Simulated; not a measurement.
# Mn3Al: one candidate structure

Where does Mn3Al go from the start given, structure listed in a database for this formula (Fm-3m, No. 225)?

Program: an electronic-structure code. Level of theory: DFT r2SCAN, scalar-relativistic, plane waves, PAW. These are calculated values, not measurements.

1 further run of the same task is left out (it didn't finish).

## (1) The structure to begin with

Symmetry: Fm-3m, No. 225, cubic system. The conventional cell has a = 5.716 Å, b = 5.716 Å, c = 5.716 Å, α = 90.00°, β = 90.00°, γ = 90.00°. Mn (site symmetry -43m) is surrounded by 4 Al at 2.48 Å and 4 Mn at 2.48 Å. Mn (site symmetry m-3m) has 8 Mn at 2.48 Å as nearest neighbours. Al (site symmetry m-3m) has 8 Mn at 2.48 Å as nearest neighbours.

Structure file:

```
Mn Al
1.0
     0.00000    2.85803    2.85803
     2.85803    0.00000    2.85803
     2.85803    2.85803    0.00000
Mn Al
3 1
Direct
  0.75000 0.75000 0.75000
  0.25000 0.25000 0.25000
  0.00000 0.00000 0.00000
  0.50000 0.50000 0.50000
```

## (2) Quick check of gap, pressure and forces

The input, input.yaml:

```yaml
crystal:
  lattice:
    - [0.0, 2.858028, 2.858028]
    - [2.858028, 0.0, 2.858028]
    - [2.858028, 2.858028, 0.0]
  atoms:
    - { symbol: Mn, position: [0.75, 0.75, 0.75], spin: 4.0 }
    - { symbol: Mn, position: [0.25, 0.25, 0.25], spin: 4.0 }
    - { symbol: Mn, position: [0.0, 0.0, 0.0], spin: 4.0 }
    - { symbol: Al, position: [0.5, 0.5, 0.5] }
basis:
  ecutwfc: 500
kpoints:
  mp_grid: { grid: [6, 6, 6] }
hamiltonian:
  xc: r2scan
scf:
  occupations: { method: gaussian, width: 0.1 }
  lower_state_search: "off"
output:
  forces: true
  stress: true
  eigenvalues: true
  populations: true
magnetization:
  spin_polarized: true
```

On the command line:

```
dft run input.yaml --threads 1 --pin off --max-ram 3072MiB --backend cpu --events-out ev --progress --plain --runs-dir out
```

Standard output (excerpt; [...] marks lines left out):

```text
Warning: RAYON_NUM_THREADS=1 ignored (pool sized by the plan → 1); use --threads N
[...]
Pseudopotentials: kind: paw
Pseudopotential: Mn, paw, valence charge 15, recommended cutoff 500 eV (meta_gga), Mn.paw
Pseudopotential: Al, paw, valence charge 3, recommended cutoff 500 eV (meta_gga), Al.paw
Functional definition: r2SCAN
[...]
Crystal: 4 atoms, lattice volume = 46.691 Å³
Basis set: ecut = 500 eV, 1243 PW (Γ), exchange–correlation on 120×120×120 points (64 copies of the dense FFT grid, shifted against one another)
Bands: 36, of which v1, the nominal top of the filled ones, is band 24 counted from 1 (23 counted from 0)
Symmetry: 48 space group operations
[...]
Fermi energy:    16.973765 eV
[...]
--- Forces (eV/Å), atoms counted from 1 ---
  atom   1  Mn     0.00000000     0.00000000    -0.00000000
  atom   2  Mn     0.00000000     0.00000000     0.00000000
  atom   3  Mn    -0.00000000     0.00000000     0.00000000
  atom   4  Al    -0.00000000     0.00000000     0.00000000
[...]
--- Stress (GPa, compression-positive) ---
       17.998598       0.000000      -0.000000
        0.000000      17.998598      -0.000000
        0.000000      -0.000000      17.998598
  P = ⅓ Tr σ = 17.9986 GPa (179.986 kbar)
--- Band table (eV; the first three rows and the last of 32) ---
[...]
--- Löwdin populations: 4 sites ---
  site symbol       q [e]    m [muB]
     0     Mn     14.4736     3.1550
     1     Mn     14.4736     3.1550
     2     Mn     14.6295     0.0856
     3     Al      3.8956    -0.2816
  spilling = 0.010992 (of n_electrons = 48.000000)
```

It took 87 s on 1 thread of Arm Neoverse V1, shared host; peak memory 0.51 GiB.

By site:

```csv
atom,moment in the atom's sphere (μB),Löwdin electrons
Mn1,2.94,14.47
Mn2,2.94,14.47
Mn3,0.21,14.63
Al4,-0.08,3.90
```

The Löwdin counts miss 0.53 of the 48 electrons, which the atomic orbitals do not span, so they are no charges.

The probe gives pressure 18.0 GPa, largest force 0.00 eV/Å, gap on this mesh none (metal). Stress or forces are large, so a loose relaxation on a coarse mesh comes first.

[end of part 1 of 3]
